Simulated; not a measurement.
# Li⁺ in [He]: an all-electron calculation

Wanted: eigenvalues, radial structure and energy terms of the lithium ion Li+.

Method: Dirac Kohn-Sham, PBE, spin-unpolarised, spherical densities, finite nucleus. Code: a radial shooting solver on a logarithmic mesh, Libxc functionals.

## (1) The atom as given

```
element            : lithium (Z = 3)
charge             : +1
electrons          : 2
configuration      : [He]
nuclear rms radius : 2.444 fm
```

The outer shells:

Li⁺
```
1s [↑↓]
```

In the logs a row gives level, spin channel, occupation and eigenvalue; Etot, Ekin, Encl (electron-nucleus), Eh (Hartree) and Exc are energies, all in hartree; err is the last residual, it the number of iterations.

## (2) The calculation

Settings of this run:

```text
Z 3
configuration [He]
relativity Dirac
functional pbe,pbe
spin unpolarised
j_filling energy
nucleus finite rms 2.444 fm
c 137.035999084
```

The run is started by

```
$ python run_ks.py task.json out
```

This one command runs every case of the session in turn.

Output:

```text
1s1/2   1   2.0000          -2.22018676
Etot -7.257556973925826
Ekin 7.217646638047013
Encl -16.092965276493384
Eh 3.279136788936643
Exc -1.6613751244160984
err 1.7611676359635115e-09
it 12
```

Residual by iteration: 1.3e+00, 8.8e-01, 2.3e-02, 1.7e-02, 2.6e-04, 2.7e-05, 1.2e-06, 4.6e-07, 1.8e-07, 7.4e-08, 1.8e-09, 1.8e-09.

## (3) Shells

Sizes of the orbitals, from the radial functions (bohr):

```tsv
level	occupation	energy (eV)	<r>	outermost maximum (interpolated)	90 % within	nodes
1s1/2	2	-60.414	0.5789	0.360	1.05	0
```

The radial density on a logarithmic grid:

```tsv
r (bohr)	4πr²ρ (e/bohr)
0.0168	0.04446
0.0212	0.06885
0.0269	0.1075
0.0339	0.1638
0.0428	0.2470
0.0544	0.3722
0.0686	0.5436
0.0865	0.7768
0.110	1.092
0.139	1.465
0.175	1.885
0.222	2.314
0.281	2.642
0.354	2.786
0.450	2.657
0.567	2.251
0.715	1.649
0.909	0.9922
1.15	0.4870
1.45	0.1827
1.84	0.04625
2.32	0.007876
```

Slater integrals of the outer shells (eV):

```tsv
integral	shells	value
F0	1s1/2, 1s1/2	44.615
```

X-ray form factor f at sin θ/λ (1/Å): 0.05: 1.98, 0.15: 1.86, 0.25: 1.64, 0.4: 1.26, 0.6: 0.81, 1: 0.32, 1.5: 0.11.

## (4) Summary of results

```
                        quantity                    value
                    total energy         -7.25756 hartree
exchange-correlation share of it                  22.89 %
                            −T/E                   0.9945
          highest occupied level        1s1/2, -60.414 eV
    most extended occupied level  1s1/2, <r> = 0.579 bohr
 radius at density 0.001 e/bohr³                1.86 bohr
    maxima of the radial density                        1
         ionisation energy, NIST       75.640 (theory) eV
```

What this shows: The radial density shows 1 maxima for 1 occupied principal shells. Minus the highest eigenvalue, 60.414 eV, is 80 % of the tabulated ionisation energy (75.640 eV); the potential of a semilocal functional falls off too fast, so its top eigenvalue is too shallow. 

Timing: the run behind this took 0.03 s of wall time on one thread (processor not recorded).
